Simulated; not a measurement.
# SbH₂+ (singlet): correlated methods under varied settings at scale of all distances = 1.290

Aim: run SbH₂+ (singlet) at one geometry under a spread of methods and options, and see what each costs and gives.

The runs use an electronic-structure code, Gaussian basis; the settings change from run to run.

20 further runs of the same task are left out: 16 that didn't finish, 4 set aside as unsound or not needed.

**1. The geometry**

The geometry derives from a PBE0/def2-TZVP stationary point (not a proven minimum). All distances are scaled together. No spin-orbit coupling is included. Elements past krypton take def2 core potentials.

3 atoms, charge 1, spin multiplicity 1.

Atoms are counted from 1 here; the program's logs count them from 0.

No contacts short enough for the rule that draws bonds.

**2. CASSCF(14,9)/def2-SVP**

The input, in.yaml:

```yaml
crystal:
  periodic: [false, false, false]
  atoms:
    - {symbol: Sb, position_ang: [0.000000, -0.025337, 0.000001]}
    - {symbol: H, position_ang: [0.000000, 1.530335, -1.561247]}
    - {symbol: H, position_ang: [0.000000, 1.530410, 1.561173]}
basis:
  gaussian: {orbitals: def2-SVP}
total_charge: 1
correlation: {active_space: {window: {electrons: 14, orbitals: 9}, states: [{multiplicity: 1, weights: [1, 1, 1, 0.5]}]}}
scf: {lower_state_search: light}
output: {forces: true}
```

Started as:

```console
$ dft run in.yaml --threads 1 --pin off --events-out ev --progress --plain --max-ram 2393MiB
```

Standard output:

```text
Functional definition: HF
  name "HF"
  cite "Fock, Z. Phys. 61, 126 (1930) doi:10.1007/BF01340294"
  parent pbe
  exchange = exact_x
  correlation = 0
762 factors; integrals over basis functions are off by at most 1.0e-7 eV
mean field evaluation 1: about -6530.5967 eV, gradient 6.6e0 eV
mean field evaluation 2: about -6530.5964 eV, gradient 6.6e0 eV
mean field evaluation 4: about -6530.8586 eV, gradient 6.6e-1 eV
mean field evaluation 8: about -6530.8601 eV, gradient 7.7e-4 eV
mean field -6530.86006569 eV, -240.0046806382 hartree, gradient 9.1e-6 eV, S^2 0.000000; 0 other end points of the search recorded, 0 dependent functions left out
reference -6530.86006569 eV, -240.0046806382 hartree; 12, 12 occupied and 24, 24 virtual orbitals, 762 factors
state -6531.85383943 eV, -240.0412011493 hartree
state -6530.12418143 eV, -239.9776373904 hartree
state -6529.66341714 eV, -239.9607046149 hartree
state -6527.48385145 eV, -239.8806070532 hartree
the calculation of the forces begins
WARN: the results are in doubt because the forces break the atoms' symmetry
Total energy: -6530.10953249 eV, -239.9770990518 hartree
Atom 0 at     0.000000    -0.025337     0.000001 Å, force    -0.000000     2.531570     0.792328 eV/Å
Atom 1 at     0.000000     1.530335    -1.561247 Å, force     0.000000    -0.870956     0.854599 eV/Å
Atom 2 at     0.000000     1.530410     1.561173 Å, force    -0.000000    -1.660614    -1.646927 eV/Å
Dipole moment:     0.000000     0.174096     0.030454 e Å
In doubt: the forces break the atoms' symmetry
```

It took 17 s on 1 thread of Intel Xeon at 2.50GHz, shared host.

From the report: 1,296 determinants; active occupations (of the averaged states) 2.00, 2.00, 2.00, 2.00, 1.98, 1.59, 1.44, 0.86, 0.12. The program marks this result as in doubt; its last lines say why.

**3. CISD/def2-SVPD**

The input, in.yaml:

```yaml
crystal:
  periodic: [false, false, false]
  atoms:
    - {symbol: Sb, position_ang: [0.000000, -0.025337, 0.000001]}
    - {symbol: H, position_ang: [0.000000, 1.530335, -1.561247]}
    - {symbol: H, position_ang: [0.000000, 1.530410, 1.561173]}
basis:
  gaussian: {orbitals: def2-SVPD, point_charges: [{charge: 0.50, position_ang: [2.743, 0.534, 0.332]}]}
total_charge: 1
correlation: {active_space: {ras: {orbitals: [3, 0, 36], electrons: 6, max_holes: 2, max_particles: 2}, fixed_orbitals: true}}
output: {forces: true}
```

The command is unchanged.

Standard output, cut to the lines that bear on the results:

```text
Functional definition: HF
  name "HF"
  cite "Fock, Z. Phys. 61, 126 (1930) doi:10.1007/BF01340294"
  parent pbe
[...]
573 factors; integrals over basis functions are off by at most 4.3e-4 eV
[...]
mean field -6528.25540585 eV, -239.9089611546 hartree, gradient 7.6e-6 eV, S^2 0.000000; 0 other end points of the search recorded, 0 dependent functions left out
reference -6528.25540585 eV, -239.9089611546 hartree; 12, 12 occupied and 36, 36 virtual orbitals, 573 factors
state -6531.49115389 eV, -240.0278727017 hartree
[...]
Total energy: -6531.49115389 eV, -240.0278727017 hartree
Atom 0 at     0.000000    -0.025337     0.000001 Å, force    -1.098702     3.442558    -0.208736 eV/Å
Atom 1 at     0.000000     1.530335    -1.561247 Å, force     0.003368    -1.872176     1.923804 eV/Å
Atom 2 at     0.000000     1.530410     1.561173 Å, force     0.106547    -1.834350    -1.893470 eV/Å
Dipole moment:    -0.215202     0.024853    -0.033905 e Å
```

It took 6.5 s on 1 thread of Intel Xeon at 2.50GHz, shared host.

From the report: 15,661 determinants.

**4. CISD/def2-SVP**

The input, in.yaml:

```yaml
crystal:
  periodic: [false, false, false]
  atoms:
    - {symbol: Sb, position_ang: [0.000000, -0.025337, 0.000001]}
    - {symbol: H, position_ang: [0.000000, 1.530335, -1.561247]}
    - {symbol: H, position_ang: [0.000000, 1.530410, 1.561173]}
basis:
  gaussian: {orbitals: def2-SVP}
total_charge: 1
correlation: {active_space: {ras: {orbitals: [8, 0, 24], electrons: 16, max_holes: 2, max_particles: 2}, fixed_orbitals: true}}
scf: {lower_state_search: off}
output: {forces: true}
```

Same command.

Standard output, cut to the lines that bear on the results:

```text
Functional definition: HF
  name "HF"
  cite "Fock, Z. Phys. 61, 126 (1930) doi:10.1007/BF01340294"
  parent pbe
[...]
436 factors; integrals over basis functions are off by at most 7.4e-4 eV
[...]
mean field -6530.86004837 eV, -240.0046800018 hartree, gradient 8.9e-6 eV, S^2 0.000000; 0 other end points of the search recorded, 0 dependent functions left out
reference -6530.86004837 eV, -240.0046800018 hartree; 12, 12 occupied and 24, 24 virtual orbitals, 436 factors
state -6534.45189244 eV, -240.1366778367 hartree
[...]
Total energy: -6534.45189244 eV, -240.1366778367 hartree
Atom 0 at     0.000000    -0.025337     0.000001 Å, force     0.000000     3.945031    -0.000095 eV/Å
Atom 1 at     0.000000     1.530335    -1.561247 Å, force     0.000000    -1.972467     2.004177 eV/Å
Atom 2 at     0.000000     1.530410     1.561173 Å, force    -0.000000    -1.972564    -2.004082 eV/Å
Dipole moment:    -0.000000     0.025260    -0.000001 e Å
Checks for a lower state left out: starts, cluster_reference, orbital_swaps, neighbouring_geometries, increment
```

Run time: 7 s. Hardware: 1 thread of Intel Xeon at 2.50GHz, shared host.

From the report: 13,721 determinants.

**5. BCCD on UHF/def2-SVP**

in.yaml, as its differences from that of step 4:

```diff
@@ -9,4 +9,3 @@
 total_charge: 1
-correlation: {active_space: {ras: {orbitals: [8, 0, 24], electrons: 16, max_holes: 2, max_particles: 2}, fixed_orbitals: true}}
-scf: {lower_state_search: off}
-output: {forces: true}
+magnetization: {spin_polarized: true, initial_magnetization: 0}
+correlation: {method: bccd, electrons: all}
```

Same command.

Standard output, cut to the lines that bear on the results:

```text
Functional definition: HF
  name "HF"
  cite "Fock, Z. Phys. 61, 126 (1930) doi:10.1007/BF01340294"
  parent pbe
[...]
436 factors; integrals over basis functions are off by at most 7.4e-4 eV
[...]
mean field -6530.98276795 eV, -240.0091898629 hartree, gradient 6.7e-6 eV, S^2 0.531845; 20 other end points of the search recorded, 0 dependent functions left out
determinant -6530.98276795 eV, -240.0091898629 hartree, with singles and doubles -6535.06579198 eV, -240.1592382285 hartree
determinant -6530.92321648 eV, -240.0070013870 hartree, with singles and doubles -6535.09208737 eV, -240.1602045662 hartree
determinant -6530.45881449 eV, -239.9899349284 hartree, with singles and doubles -6533.68363797 eV, -240.1084450056 hartree
determinant -6530.13957505 eV, -239.9782030957 hartree, with singles and doubles -6533.29256131 eV, -240.0940732033 hartree
determinant -6530.98276795 eV, -240.0091898629 hartree, with singles and doubles -6535.06994039 eV, -240.1593906799 hartree
determinant -6530.92321648 eV, -240.0070013870 hartree, with singles and doubles -6535.09423892 eV, -240.1602836344 hartree
[...]
reference -6530.92321648 eV, -240.0070013870 hartree; 12, 12 occupied and 24, 24 virtual orbitals, 436 factors
second order -2.87550233 eV of doubles, -0.00000000 eV of singles
cycle   1  -4.25810040 eV  change   -8.7e-2 eV  update   4.2e-2
[...]
cycle  10  -4.17950461 eV  change   -1.3e-5 eV  update   2.6e-5
Total energy: -6535.10272110 eV, -240.1605953486 hartree
```

It took 43 s on 1 thread of Intel Xeon at 2.50GHz, shared host.

From the report: ⟨S²⟩ of the determinant 0.402 (pure singlet: 0.00); correlation -4.1795 eV; largest double amplitude 0.13.

**6. CCSD(T) on UHF/def2-TZVP**

in.yaml, as its differences from that of step 5:

```diff
@@ -7,5 +7,5 @@
 basis:
-  gaussian: {orbitals: def2-SVP}
+  gaussian: {orbitals: def2-TZVP}
 total_charge: 1
 magnetization: {spin_polarized: true, initial_magnetization: 0}
-correlation: {method: bccd, electrons: all}
+correlation: {method: ccsd_t, electrons: outside_noble_gas}
```

Launched as before.

Standard output, cut to the lines that bear on the results:

```text
Functional definition: HF
  name "HF"
  cite "Fock, Z. Phys. 61, 126 (1930) doi:10.1007/BF01340294"
  parent pbe
[...]
563 factors; integrals over basis functions are off by at most 1.0e-3 eV
[...]
mean field -6531.20721684 eV, -240.0174382077 hartree, gradient 2.2e-6 eV, S^2 0.509683; 18 other end points of the search recorded, 0 dependent functions left out
determinant -6531.20721684 eV, -240.0174382077 hartree, with singles and doubles -6534.82667939 eV, -240.1504510029 hartree
determinant -6531.15941684 eV, -240.0156815901 hartree, with singles and doubles -6534.85837547 eV, -240.1516158125 hartree
determinant -6530.71635183 eV, -239.9993992511 hartree, with singles and doubles -6533.41954483 eV, -240.0987397617 hartree
determinant -6530.40175804 eV, -239.9878381428 hartree, with singles and doubles -6533.04120310 eV, -240.0848359596 hartree
determinant -6531.20721684 eV, -240.0174382077 hartree, with singles and doubles -6534.79529769 eV, -240.1492977466 hartree
determinant -6531.15941684 eV, -240.0156815901 hartree, with singles and doubles -6534.81772100 eV, -240.1501217881 hartree
9 core orbitals not correlated: weight in the atoms' cores, before any rotation towards them, 1.000 or more for the frozen orbitals, at most 0.000 for the correlated occupied ones
reference -6531.15941684 eV, -240.0156815901 hartree; 3, 3 occupied and 50, 50 virtual orbitals, 563 factors
second order -2.36965966 eV of doubles, -0.00000000 eV of singles
cycle   1  -3.65830424 eV  change   -8.9e-8 eV  update   1.8e-6
perturbative correction -0.13944811 eV, -0.0051246234 hartree
Total energy: -6534.95716919 eV, -240.1552464148 hartree
```

Wall time 64 s (1 thread of Intel Xeon at 2.50GHz, shared host).

From the report: ⟨S²⟩ of the determinant 0.402 (pure singlet: 0.00); correlation -3.7978 eV; T1 0.101; largest double amplitude 0.19.

**7. All runs side by side**

 † marks a result that the program doubts.

```tsv
level	correlated	functions	energy (eV)	time
CASSCF(14,9)/def2-SVP (mean of several states) †		36	-6530.1095	17 s
CISD/def2-SVPD (beside a point charge)	outside noble gas	48	-6531.4912	6.5 s
CISD/def2-SVP	valence	36	-6534.4519	7 s
BCCD on UHF/def2-SVP	all	36	-6535.1027	43 s
CCSD(T) on UHF/def2-TZVP	outside noble gas	62	-6534.9572	64 s
```

**8. Outcome**

```
quantity                                          value
    runs                                              5
quickest  CISD/def2-SVPD (beside a point charge), 6.5 s
 slowest                 CCSD(T) on UHF/def2-TZVP, 64 s
```

**Reading.** Total energies in different bases, with other cores or another treatment of relativity can't be set against each other. CCSD(T) on UHF/def2-TZVP took 10 times as long as CISD/def2-SVPD (beside a point charge); the jobs differ in more than the method.
